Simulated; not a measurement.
# Ta3H: from a guess to a relaxed structure

Where does this trial cell of Ta3H go when cell and atoms are let free?

Program: an electronic-structure code. Level of theory: DFT PBE, scalar-relativistic, plane waves, PAW. These are calculated values, not measurements.

3 further runs of the same task are left out: 2 that didn't finish, 1 set aside as unsound or not needed.

### Step 1. The system as given

The structure is cubic, space group Im-3m (No. 229). The conventional cell has a = 4.740 Å, b = 4.740 Å, c = 4.740 Å, α = 90.00°, β = 90.00°, γ = 90.00°. Ta (site symmetry 4/mmm) has 4 Ta at 2.37 Å and 2 H at 2.37 Å as nearest neighbours. Around H (site symmetry m-3m) lie 6 Ta at 2.37 Å.

Structure file:

```cif
data_structure
_symmetry_space_group_name_H-M 'Im-3m'
_symmetry_Int_Tables_number 229
_cell_length_a 4.7400
_cell_length_b 4.7400
_cell_length_c 4.7400
_cell_angle_alpha 90.000
_cell_angle_beta 90.000
_cell_angle_gamma 90.000
_cell_volume 106.50
loop_
_atom_site_label
_atom_site_type_symbol
_atom_site_symmetry_multiplicity
_atom_site_Wyckoff_symbol
_atom_site_fract_x
_atom_site_fract_y
_atom_site_fract_z
_atom_site_occupancy
Ta1 Ta 6 b 0.00000 0.00000 0.50000 1
H1 H 2 a 0.00000 0.00000 0.00000 1
```

A structure generator made this guess: species swapped into a database cell of AgTe3 (Im-3m, No. 229), with H on the Ag sites and Ta on the Te sites. Lengths come from tabulated atomic sizes and are only a guess.

### Step 2. The guess as it stands, on a coarse mesh

The input, input.yaml:

```yaml
crystal:
  lattice:
    - [-2.37000015, 2.37000015, 2.37000015]
    - [2.37000015, -2.37000015, 2.37000015]
    - [2.37000015, 2.37000015, -2.37000015]
  atoms:
    - { symbol: Ta, position: [0.5, 0.5, 0.0] }
    - { symbol: Ta, position: [0.5, 0.0, 0.5] }
    - { symbol: Ta, position: [0.0, 0.5, 0.5] }
    - { symbol: H, position: [0.0, 0.0, 0.0] }
basis:
  ecutwfc: 420
kpoints:
  mp_grid: { grid: [6, 6, 6] }
hamiltonian:
  xc: pbe
scf:
  occupations: { method: gaussian, width: 0.1 }
  lower_state_search: "off"
output:
  forces: true
  stress: true
  eigenvalues: true
```

On the command line:

```
$ dft run input.yaml --threads 1 --pin off --max-ram 2048MiB --backend cpu --events-out ev --progress --plain --runs-dir out
```

Standard output:

```text
[... 31 lines left out ...]
SCF 1 converged in 6 iterations: F = -29805.811960 eV  dr2 = 1.04e-8
SCF converged after 6 iterations
Free energy (F): -29805.811960 eV
Harris-Foulkes:  -29805.811960 eV  (|F-HF|=1.08e-9)
Internal energy: -29805.804332 eV  (E = F + TS)
E sigma→0 (E₀):  -29805.808146 eV
Entropy (-TS):   -0.007627 eV (-1.907 meV/atom)
Fermi energy:    19.951134 eV
--- Per-component energies (eV) ---
  E_band       = -277.807689
  E_kinetic    = 1138.054873
  E_local      = -1909.164685  (includes V_loc(G=0)·N_el)
  E_nonlocal   = 60.184183
  E_hartree    = 706.581186
  E_xc         = -670.770743
  E_vxc        = -632.445705  (∫ρ·V_xc dr)
  E_paw        = -25197.212745  (= ΣΔE_a)
  E_vpaw       = -347.600874  (= ΣTr[D̂ρ^β])
  E_aug_tail   = -0.000558  (compensation charges beyond the density's cutoff)
  E_ewald      = -3933.475843
  E_smearing   = -0.007627  (= −TS)
  E_closure    = -0.000000  (closes the sum)
  Σ components = -29805.811960   (vs F -29805.811960, Δ=0.00e0)
--- Forces (eV/Å), atoms counted from 1 ---
  atom   1  Ta     0.00000000    -0.00000000     0.00000000
  atom   2  Ta     0.00000000     0.00000000     0.00000000
  atom   3  Ta     0.00000000    -0.00000000    -0.00000000
  atom   4  H     -0.00000000     0.00000000     0.00000000
  max |Σ_I F_I| component: 3.87e-29 eV/Å
--- Stress (GPa, compression-positive) ---
       52.417849      -0.000000      -0.000000
        0.000000      52.417849      -0.000000
        0.000000      -0.000000      52.417849
  P = ⅓ Tr σ = 52.4178 GPa (524.178 kbar)
--- Band table (eV; the first three rows and the last of 16) ---
  k-point 0: bands = ["-47.9131", "-47.2546", "-47.2546", "-16.0385", "-16.0385", "-16.0385", "-14.2049", "-14.2049", "-14.2049", "-12.3856", "-12.3856", "-12.3856", "10.4684", "14.1252", "14.1252", "14.1252", "15.9089", "15.9245", "15.9245", "24.3205", "24.3205", "24.3205", "24.5130", "24.5130"]
  k-point 1: bands = ["-47.8742", "-47.2941", "-47.2563", "-16.0462", "-15.8422", "-15.8291", "-14.2430", "-14.2018", "-14.1880", "-12.6829", "-12.6643", "-12.3936", "10.9915", "14.3837", "14.5982", "14.6138", "15.9389", "16.4213", "16.5979", "21.9412", "23.1048", "23.1695", "23.3918", "23.9994"]
  k-point 2: bands = ["-47.7734", "-47.3963", "-47.2597", "-16.0616", "-15.2895", "-15.2445", "-14.3213", "-14.1957", "-14.1650", "-13.4284", "-13.3732", "-12.4096", "12.2961", "14.9952", "15.1729", "16.0291", "16.2956", "17.9144", "18.4221", "19.8966", "20.9128", "21.5772", "21.6067", "23.0828"]
  k-point 15: bands = ["-47.6835", "-47.6835", "-47.0535", "-16.1813", "-16.1813", "-16.1813", "-14.0839", "-14.0839", "-14.0839", "-12.4057", "-12.4057", "-12.4057", "12.5341", "15.7444", "15.7444", "16.3213", "16.5309", "16.5309", "16.5309", "20.4030", "20.4030", "20.4030", "22.8821", "22.8821"]
```

Wall time 1.2 s (1 thread of Intel Xeon Platinum 8488C (Sapphire Rapids), shared host); peak memory 0.33 GiB.

From the probe: pressure 52.4 GPa, largest force 0.00 eV/Å, gap on this mesh none (metal). A cheap, loose relaxation comes first.

### Step 3. Rough relaxation on the coarse mesh

Changes to input.yaml since step 2:

```diff
@@ -23 +23,6 @@
   eigenvalues: true
+relax:
+  adjacent_minimum: "off"
+  f_tol: 0.04
+  max_steps: 70
+  cell: { stress_tol: 0.4 }
```

On the command line:

```
$ dft run input.yaml --threads 1 --pin off --max-ram 2048MiB --backend cpu --events-out ev --progress --plain --runs-dir out
```

Standard output:

```text
Warning: RAYON_NUM_THREADS=1 ignored (pool sized by the plan → 1); use --threads N
Engine: dft, x86_64-unknown-linux-gnu
Pseudopotentials: kind: paw
Pseudopotential: Ta, paw, valence charge 13, recommended cutoff 420 eV (normal), Ta.paw
Pseudopotential: H, paw, valence charge 1, recommended cutoff 420 eV (normal), H.paw
Functional definition: PBE
  parameter kappa = 0.804
  parameter beta = 0.06672455060314922
  exchange = pbe_x(kappa = kappa, mu = beta*pi^2/3)
  correlation = pbe_c(beta = beta)
Crystal: 4 atoms, lattice volume = 53.248 Å³
Basis set: ecut = 420 eV, 1055 PW (Γ), exchange–correlation on 60×60×60 points (8 copies of the dense FFT grid, shifted against one another)
Bands: 24, of which v1, the nominal top of the filled ones, is band 20 counted from 1 (19 counted from 0)
Symmetry: 48 space group operations
Space group: Im-3m (ITA 229), of the structure as read, at distance tolerance 3.8e-5 Å
k-points: 16 of 216
Non-local potential: Ta, projectors of the file, l = 0: 3, l = 1: 2, l = 2: 2, l = 3: 1
Non-local potential: H, projectors of the file, l = 0: 2, l = 1: 1
PAW form: soft (Blöchl's): semilocal exchange-correlation on the pseudo side does not see the compensation charge
PAW one-centre angular grid: Ta, 590 points (default); XC on 64 Gauss nodes
PAW one-centre angular grid: H, 110 points (default); XC on 64 Gauss nodes
Initial density: superposition of atomic densities (neutral atoms: chi_scale 0, normalization atom), corrected by the library's trained network
Initial wavefunctions: pseudopotential atomic-orbital guess
Functional: x = pbe(κ = 0.804, μ = 0.2195149727645171), c = pbe(β = 0.06672455060314922)
SCF iter   1: F=—  HF=-29805.843887 eV  |F-HF|=—  |Δ(HF+E_count)|=         —  Δρ=1.58e-2  dr2=9.32e-2  ethr=1.77e-3  ⟨swp⟩=4.9  Hψ=1639  notcnv=0
preconditioner: auto → Kerker (q_TF=auto, 2.601 Å⁻¹)  [metal: Δε(μ)=0.083 eV  Ē_g=5.203 eV  σ=0.100 eV  W_gap=0.44  n_scr=12 (ndim 8)  ℏωp=20.4 eV  f_vac=0.000  D(μ)=1.60/eV (n_scr^D=12)]
SCF iter   2: F=—  HF=-29805.823860 eV  |F-HF|=—  |Δ(HF+E_count)|=   2.00e-2  Δρ=9.43e-3  dr2=3.49e-2  ethr=2.33e-4  ⟨swp⟩=1.0  Hψ=512  notcnv=0
SCF iter   3: F=—  HF=-29805.812004 eV  |F-HF|=—  |Δ(HF+E_count)|=   1.19e-2  Δρ=1.05e-3  dr2=4.39e-4  ethr=8.73e-5  ⟨swp⟩=2.0  Hψ=504  notcnv=0
SCF iter   4: F=—  HF=-29805.811968 eV  |F-HF|=—  |Δ(HF+E_count)|=   3.67e-5  Δρ=1.79e-4  dr2=1.14e-5  ethr=1.10e-6  ⟨swp⟩=2.2  Hψ=531  notcnv=0
SCF iter   5: F=—  HF=-29805.811960 eV  |F-HF|=—  |Δ(HF+E_count)|=   7.99e-6  Δρ=3.32e-5  dr2=4.84e-7  ethr=2.86e-8  ⟨swp⟩=1.9  Hψ=431  notcnv=0
SCF iter   6: F=-29805.811960 eV  HF=-29805.811960 eV  |F-HF|=1.08e-9  |Δ(HF+E_count)|=   3.35e-8  Δρ=5.21e-6  dr2=1.04e-8  ethr=2.50e-10  ⟨swp⟩=7.0  Hψ=1586  notcnv=0
SCF 1 converged in 6 iterations: F = -29805.811960 eV  dr2 = 1.04e-8
relax step   1: F+E_penalty+E_count = -29805.81195955 eV  Δ(F+E_penalty+E_count) = +0.000e0 eV  max|allowed force component| = 8.710e-30 eV/Å  Δτ_max = 0.0000 Å  P = +52.418 GPa  Ω = 53.248 Å³  (6 SCF iters, dr2 threshold 1.00e-7 eV, accepted)
Crystal: 4 atoms, lattice volume = 61.422 Å³
Basis set: ecut = 420 eV, 1205 PW (Γ), exchange–correlation on 60×60×60 points (8 copies of the dense FFT grid, shifted against one another)
Initial density: handed on by an earlier stage of this run
Initial wavefunctions: those handed on with the density
iter 1 solved again at ethr=3.82e-4 eV; its pass at ethr=3.10e-3 eV (dr2=1.53e-1 eV) is discarded
SCF iter   1: F=—  HF=-29807.481866 eV  |F-HF|=—  |Δ(HF+E_count)|=         —  Δρ=1.11e-2  dr2=1.52e-1  ethr=3.82e-4  ⟨swp⟩=1.0  Hψ=2395  notcnv=0
preconditioner: auto → Resta (q_TF=auto, 2.540 Å⁻¹)  ε∞=18.4  [insulator: Δε(μ)=0.146 eV  Ē_g=4.545 eV  σ=0.100 eV  W_gap=0.66  n_scr=18 (ndim 8)  ℏωp=19.0 eV  f_vac=0.000  D(μ)=1.59/eV (n_scr^D=12)  ε∞_Penn≈18.4]
SCF iter   2: F=—  HF=-29807.454319 eV  |F-HF|=—  |Δ(HF+E_count)|=   2.75e-2  Δρ=6.66e-3  dr2=5.30e-2  ethr=3.81e-4  ⟨swp⟩=1.6  Hψ=395  notcnv=0
SCF iter   3: F=—  HF=-29807.437269 eV  |F-HF|=—  |Δ(HF+E_count)|=   1.70e-2  Δρ=1.16e-3  dr2=8.46e-4  ethr=1.32e-4  ⟨swp⟩=2.1  Hψ=527  notcnv=0
SCF iter   4: F=—  HF=-29807.437205 eV  |F-HF|=—  |Δ(HF+E_count)|=   6.38e-5  Δρ=2.16e-4  dr2=2.02e-5  ethr=2.12e-6  ⟨swp⟩=2.1  Hψ=592  notcnv=0
SCF iter   5: F=—  HF=-29807.437217 eV  |F-HF|=—  |Δ(HF+E_count)|=   1.15e-5  Δρ=3.26e-5  dr2=5.24e-7  ethr=5.05e-8  ⟨swp⟩=2.0  Hψ=510  notcnv=0
SCF iter   6: F=-29807.437217 eV  HF=-29807.437217 eV  |F-HF|=9.20e-10  |Δ(HF+E_count)|=   1.34e-7  Δρ=3.35e-6  dr2=5.67e-9  ethr=1.00e-9  ⟨swp⟩=5.5  Hψ=1506  notcnv=0
SCF 2 converged in 6 iterations: F = -29807.437217 eV  dr2 = 5.67e-9
relax step   2: F+E_penalty+E_count = -29807.43721706 eV  Δ(F+E_penalty+E_count) = -1.625e0 eV  max|allowed force component| = 8.682e-30 eV/Å  Δτ_max = 0.0000 Å  P = +15.671 GPa  Ω = 61.422 Å³  energy of the carried Pulay correction = -4.574e-3 eV  (6 SCF iters, dr2 threshold 4.00e-7 eV, accepted)
Crystal: 4 atoms, lattice volume = 65.714 Å³
Basis set: ecut = 420 eV, 1289 PW (Γ), exchange–correlation on 60×60×60 points (8 copies of the dense FFT grid, shifted against one another)
iter 1 solved again at ethr=7.42e-5 eV; its pass at ethr=3.10e-3 eV (dr2=2.97e-2 eV) is discarded
SCF iter   1: F=—  HF=-29807.703359 eV  |F-HF|=—  |Δ(HF+E_count)|=         —  Δρ=4.61e-3  dr2=2.91e-2  ethr=7.42e-5  ⟨swp⟩=1.0  Hψ=2255  notcnv=0
preconditioner: auto → Kerker (q_TF=auto, 2.512 Å⁻¹)  [metal: Δε(μ)=0.049 eV  Ē_g=4.240 eV  σ=0.100 eV  W_gap=0.27  n_scr=18 (ndim 8)  ℏωp=18.3 eV  f_vac=0.000  D(μ)=3.23/eV (n_scr^D=18)]
SCF iter   2: F=—  HF=-29807.698445 eV  |F-HF|=—  |Δ(HF+E_count)|=   4.91e-3  Δρ=2.81e-3  dr2=1.09e-2  ethr=7.28e-5  ⟨swp⟩=1.3  Hψ=389  notcnv=0
SCF iter   3: F=—  HF=-29807.695103 eV  |F-HF|=—  |Δ(HF+E_count)|=   3.34e-3  Δρ=5.02e-4  dr2=1.49e-4  ethr=2.73e-5  ⟨swp⟩=2.0  Hψ=511  notcnv=0
SCF iter   4: F=—  HF=-29807.695120 eV  |F-HF|=—  |Δ(HF+E_count)|=   1.69e-5  Δρ=9.20e-5  dr2=3.84e-6  ethr=3.72e-7  ⟨swp⟩=2.4  Hψ=573  notcnv=0
SCF iter   5: F=-29807.695121 eV  HF=-29807.695121 eV  |F-HF|=1.19e-8  |Δ(HF+E_count)|=   1.27e-6  Δρ=1.66e-5  dr2=1.95e-7  ethr=1.00e-9  ⟨swp⟩=6.6  Hψ=1637  notcnv=0
SCF 3 converged in 5 iterations: F = -29807.695121 eV  dr2 = 1.95e-7
relax step   3: F+E_penalty+E_count = -29807.69512105 eV  Δ(F+E_penalty+E_count) = -2.579e-1 eV  max|allowed force component| = 4.549e-29 eV/Å  Δτ_max = 0.0000 Å  P = +4.422 GPa  Ω = 65.714 Å³  energy of the carried Pulay correction = -6.727e-3 eV  (5 SCF iters, dr2 threshold 4.00e-7 eV, accepted)
Crystal: 4 atoms, lattice volume = 68.133 Å³
iter 1 solved again at ethr=1.77e-5 eV; its pass at ethr=3.10e-3 eV (dr2=7.08e-3 eV) is discarded
SCF iter   1: F=—  HF=-29807.725024 eV  |F-HF|=—  |Δ(HF+E_count)|=         —  Δρ=2.18e-3  dr2=6.81e-3  ethr=1.77e-5  ⟨swp⟩=1.3  Hψ=2060  notcnv=0
preconditioner: auto → Kerker (q_TF=auto, 2.497 Å⁻¹)  [metal: Δε(μ)=0.012 eV  Ē_g=4.082 eV  σ=0.100 eV  W_gap=0.07  n_scr=18 (ndim 8)  ℏωp=18.0 eV  f_vac=0.000  D(μ)=4.24/eV (n_scr^D=42)]
SCF iter   2: F=—  HF=-29807.723907 eV  |F-HF|=—  |Δ(HF+E_count)|=   1.12e-3  Δρ=1.29e-3  dr2=2.42e-3  ethr=1.70e-5  ⟨swp⟩=1.4  Hψ=391  notcnv=0
SCF iter   3: F=—  HF=-29807.723198 eV  |F-HF|=—  |Δ(HF+E_count)|=   7.09e-4  Δρ=2.36e-4  dr2=4.04e-5  ethr=6.04e-6  ⟨swp⟩=2.0  Hψ=511  notcnv=0
SCF iter   4: F=—  HF=-29807.723192 eV  |F-HF|=—  |Δ(HF+E_count)|=   5.94e-6  Δρ=5.01e-5  dr2=1.23e-6  ethr=1.01e-7  ⟨swp⟩=2.0  Hψ=491  notcnv=0
SCF iter   5: F=-29807.723193 eV  HF=-29807.723193 eV  |F-HF|=6.94e-9  |Δ(HF+E_count)|=   3.14e-7  Δρ=7.87e-6  dr2=5.15e-8  ethr=1.00e-9  ⟨swp⟩=5.7  Hψ=1544  notcnv=0
SCF 4 converged in 5 iterations: F = -29807.723193 eV  dr2 = 5.15e-8
relax step   4: F+E_penalty+E_count = -29807.72319253 eV  Δ(F+E_penalty+E_count) = -2.807e-2 eV  max|allowed force component| = 9.074e-30 eV/Å  Δτ_max = 0.0000 Å  P = -0.410 GPa  Ω = 68.133 Å³  energy of the carried Pulay correction = -7.873e-3 eV  (5 SCF iters, dr2 threshold 4.00e-7 eV, accepted)
Crystal: 4 atoms, lattice volume = 67.908 Å³
iter 1 solved again at ethr=1.31e-7 eV; its pass at ethr=3.10e-3 eV (dr2=5.24e-5 eV) is discarded
SCF iter   1: F=—  HF=-29807.723600 eV  |F-HF|=—  |Δ(HF+E_count)|=         —  Δρ=1.93e-4  dr2=5.10e-5  ethr=1.31e-7  ⟨swp⟩=2.1  Hψ=1984  notcnv=0
preconditioner: auto → Kerker (q_TF=auto, 2.498 Å⁻¹)  [metal: Δε(μ)=0.002 eV  Ē_g=4.092 eV  σ=0.100 eV  W_gap=0.01  n_scr=18 (ndim 8)  ℏωp=18.0 eV  f_vac=0.000  D(μ)=4.34/eV (n_scr^D=42)]
SCF iter   2: F=—  HF=-29807.723587 eV  |F-HF|=—  |Δ(HF+E_count)|=   1.30e-5  Δρ=1.13e-4  dr2=1.75e-5  ethr=1.27e-7  ⟨swp⟩=1.5  Hψ=392  notcnv=0
SCF iter   3: F=-29807.723582 eV  HF=-29807.723582 eV  |F-HF|=1.24e-7  |Δ(HF+E_count)|=   5.37e-6  Δρ=1.97e-5  dr2=3.61e-7  ethr=1.00e-9  ⟨swp⟩=4.1  Hψ=1777  notcnv=0
SCF 5 converged in 3 iterations: F = -29807.723582 eV  dr2 = 3.61e-7
relax step   5: F+E_penalty+E_count = -29807.72358180 eV  Δ(F+E_penalty+E_count) = -3.893e-4 eV  max|allowed force component| = 5.317e-30 eV/Å  Δτ_max = 0.0000 Å  P = +0.003 GPa  Ω = 67.908 Å³  energy of the carried Pulay correction = -7.769e-3 eV  (3 SCF iters, dr2 threshold 4.00e-7 eV, accepted)
Initial wavefunctions: pseudopotential atomic-orbital guess (no wavefunctions were taken with the density)
iter 1 solved again at ethr=1.70e-7 eV; its pass at ethr=3.10e-3 eV (dr2=6.79e-5 eV) is discarded
SCF iter   1: F=—  HF=-29807.737050 eV  |F-HF|=—  |Δ(HF+E_count)|=         —  Δρ=9.53e-4  dr2=4.99e-5  ethr=1.70e-7  ⟨swp⟩=3.0  Hψ=2476  notcnv=0
preconditioner: auto → Kerker (q_TF=auto, 2.498 Å⁻¹)  [metal: Δε(μ)=0.018 eV  Ē_g=4.089 eV  σ=0.100 eV  W_gap=0.10  n_scr=18 (ndim 8)  ℏωp=18.0 eV  f_vac=0.000  D(μ)=4.34/eV (n_scr^D=42)]
SCF iter   2: F=—  HF=-29807.737676 eV  |F-HF|=—  |Δ(HF+E_count)|=   6.26e-4  Δρ=4.93e-4  dr2=1.36e-5  ethr=1.25e-7  ⟨swp⟩=1.9  Hψ=403  notcnv=0
SCF iter   3: F=—  HF=-29807.737895 eV  |F-HF|=—  |Δ(HF+E_count)|=   2.19e-4  Δρ=1.19e-5  dr2=3.16e-8  ethr=3.41e-8  ⟨swp⟩=3.0  Hψ=756  notcnv=0
SCF iter   4: F=—  HF=-29807.737897 eV  |F-HF|=—  |Δ(HF+E_count)|=   1.24e-6  Δρ=1.98e-6  dr2=2.28e-9  ethr=6.40e-12  ⟨swp⟩=5.6  Hψ=1464  notcnv=0
SCF iter   5: F=-29807.737897 eV  HF=-29807.737897 eV  |F-HF|=2.91e-11  |Δ(HF+E_count)|=  1.20e-10  Δρ=4.29e-7  dr2=1.54e-10  ethr=5.69e-12  ⟨swp⟩=2.2  Hψ=1329  notcnv=0
SCF 6 converged in 5 iterations: F = -29807.737897 eV  dr2 = 1.54e-10
relax step   6: F+E_penalty+E_count = -29807.73789665 eV  Δ(F+E_penalty+E_count) = -1.431e-2 eV  max|allowed force component| = 6.391e-30 eV/Å  Δτ_max = 0.0000 Å  P = +0.121 GPa  Ω = 67.908 Å³  stress off target by 1.21e-1 GPa  SCF on the basis re-selected at this cell (its energy is not comparable with the rows above)  (5 SCF iters)
basis re-selected at this cell: Δ(F+E_penalty+E_count) = -1.431e-2 eV, ΔP = +0.118 GPa vs the last step (what re-selecting the basis moved, of the pressure what is left beyond the Pulay correction that the steps carried, after the strain that the cell walked since its last selection, with what the two solves' SCF thresholds leave and, on support functions, any second-order correction that the steps lacked; it is no measure of the basis error at this ecutwfc). This SCF's stress stands 1.21e-1 GPa from its target on what of the cell is left free (relax.cell.stress_tol is 4.00e-1 GPa) and its largest allowed force component is 6.39e-30 eV/Å (relax.f_tol is 4.00e-2 eV/Å): within both
SCF converged after 5 iterations
Free energy (F): -29807.737897 eV
Harris-Foulkes:  -29807.737897 eV  (|F-HF|=2.91e-11)
Internal energy: -29807.716202 eV  (E = F + TS)
E sigma→0 (E₀):  -29807.727049 eV
Entropy (-TS):   -0.021694 eV (-5.424 meV/atom)
Fermi energy:    15.133554 eV
--- Per-component energies (eV) ---
  E_band       = -468.296710
  E_kinetic    = 1109.194158
  E_local      = -2307.340077  (includes V_loc(G=0)·N_el)
  E_nonlocal   = 50.444961
  E_hartree    = 819.753923
  E_xc         = -661.107925
  E_vxc        = -619.560694  (∫ρ·V_xc dr)
  E_paw        = -25191.468076  (= ΣΔE_a)
  E_vpaw       = -340.542658  (= ΣTr[D̂ρ^β])
  E_aug_tail   = -0.000301  (compensation charges beyond the density's cutoff)
  E_ewald      = -3627.192865
  E_smearing   = -0.021694  (= −TS)
  E_closure    = -0.000000  (closes the sum)
  Σ components = -29807.737897   (vs F -29807.737897, Δ=0.00e0)
--- Forces (eV/Å), atoms counted from 1 ---
  atom   1  Ta     0.00000000    -0.00000000     0.00000000
  atom   2  Ta     0.00000000     0.00000000    -0.00000000
  atom   3  Ta     0.00000000    -0.00000000     0.00000000
  atom   4  H      0.00000000    -0.00000000    -0.00000000
  max |Σ_I F_I| component: 2.74e-29 eV/Å
--- Stress (GPa, compression-positive) ---
        0.121430       0.000000       0.000000
        0.000000       0.121430       0.000000
        0.000000      -0.000000       0.121430
  P = ⅓ Tr σ = 0.1214 GPa (1.214 kbar)
--- Band table (eV; the first three rows and the last of 16) ---
  k-point 0: bands = ["-52.9210", "-52.6519", "-52.6519", "-20.2307", "-20.2307", "-20.2307", "-19.4430", "-19.4430", "-19.4430", "-18.2912", "-18.2912", "-18.2912", "6.8837", "10.9079", "10.9079", "10.9079", "11.5883", "11.8996", "11.8996", "18.3220", "18.3220", "18.4142", "18.4142", "18.4142"]
  k-point 1: bands = ["-52.9050", "-52.6679", "-52.6524", "-20.2333", "-20.1191", "-20.1120", "-19.4554", "-19.4410", "-19.4355", "-18.4393", "-18.4306", "-18.2943", "7.3102", "11.0802", "11.1842", "11.2698", "11.6969", "12.1297", "12.3495", "16.6899", "17.5507", "17.6425", "17.7118", "18.0727"]
  k-point 2: bands = ["-52.8637", "-52.7092", "-52.6533", "-20.2385", "-19.8098", "-19.7858", "-19.4752", "-19.4369", "-19.4182", "-18.8251", "-18.8000", "-18.3005", "8.4352", "11.0158", "11.4835", "12.3186", "12.3218", "13.1262", "13.6131", "15.1335", "15.8993", "16.3230", "16.5632", "17.2151"]
  k-point 15: bands = ["-52.8283", "-52.8283", "-52.5679", "-20.2966", "-20.2966", "-20.2966", "-19.3840", "-19.3840", "-19.3840", "-18.2995", "-18.2995", "-18.2995", "9.2101", "11.0360", "11.0360", "12.3409", "12.7228", "12.7228", "12.7228", "15.1512", "15.1512", "15.1512", "17.4186", "17.4186"]
--- Relaxed structure (5 steps of the walk, 5 accepted, 1 SCFs on fresh bases) ---
  F+E_penalty+E_count = -29807.73789665 eV   max|allowed force component| = 6.391e-30 eV/Å   (the final SCF, on the basis selected at the relaxed cell)
  cell:  # Å, volume = 67.9083 Å³
    - [-2.5701248003816954, 2.5701248003816954, 2.5701248003816954]
    - [2.5701248003816954, -2.5701248003816954, 2.5701248003816954]
    - [2.5701248003816954, 2.5701248003816954, -2.5701248003816954]
  atoms:
    - { symbol: Ta, position: [0.5, 0.5, 1.7214439123821837e-34] }
    - { symbol: Ta, position: [0.5, -1.4164409893728962e-35, 0.5] }
    - { symbol: Ta, position: [1.8104111980271551e-34, 0.5, 0.5] }
    - { symbol: H, position: [-2.116220357059268e-37, 2.7510864638843984e-36, 2.0104093388897886e-36] }
```

Run time: 11 s. Hardware: 1 thread of Intel Xeon Platinum 8488C (Sapphire Rapids), shared host; peak memory 0.36 GiB.

The steps of the relaxation:

| step | energy from step 1 (eV/cell) | largest force component (eV/Å) | pressure (GPa) | volume (Å³) |
| --- | --- | --- | --- | --- |
| 1 | 0.0000 | 0.0000 | 52.42 | 53.25 |
| 2 | -1.6253 | 0.0000 | 15.67 | 61.42 |
| 3 | -1.8832 | 0.0000 | 4.42 | 65.71 |
| 4 | -1.9112 | 0.0000 | -0.41 | 68.13 |
| 5 | -1.9116 | 0.0000 | 0.00 | 67.91 |
| 6 | -1.9259 | 0.0000 | 0.12 | 67.91 |

Step 1 is the start. Step 6 repeats the geometry before it on a plane-wave basis chosen anew for that cell, so its energy need not be comparable with the rows above.

Lengths and angles in the start's conventional setting:

|  | before | after | change |
| --- | --- | --- | --- |
| a (Å) | 4.740 | 5.140 | +8.4 % |
| b (Å) | 4.740 | 5.140 | +8.4 % |
| c (Å) | 4.740 | 5.140 | +8.4 % |
| volume (Å³/atom) | 13.31 | 16.98 | +27.5 % |
| shortest distance (Å) | 2.370 | 2.570 | +8.4 % |
| space group (0.01 Å) | Im-3m | Im-3m | same |

Forces and stress were held to the start's 48 operations: a distortion of lower symmetry was not tested.

[end of part 1 of 2]
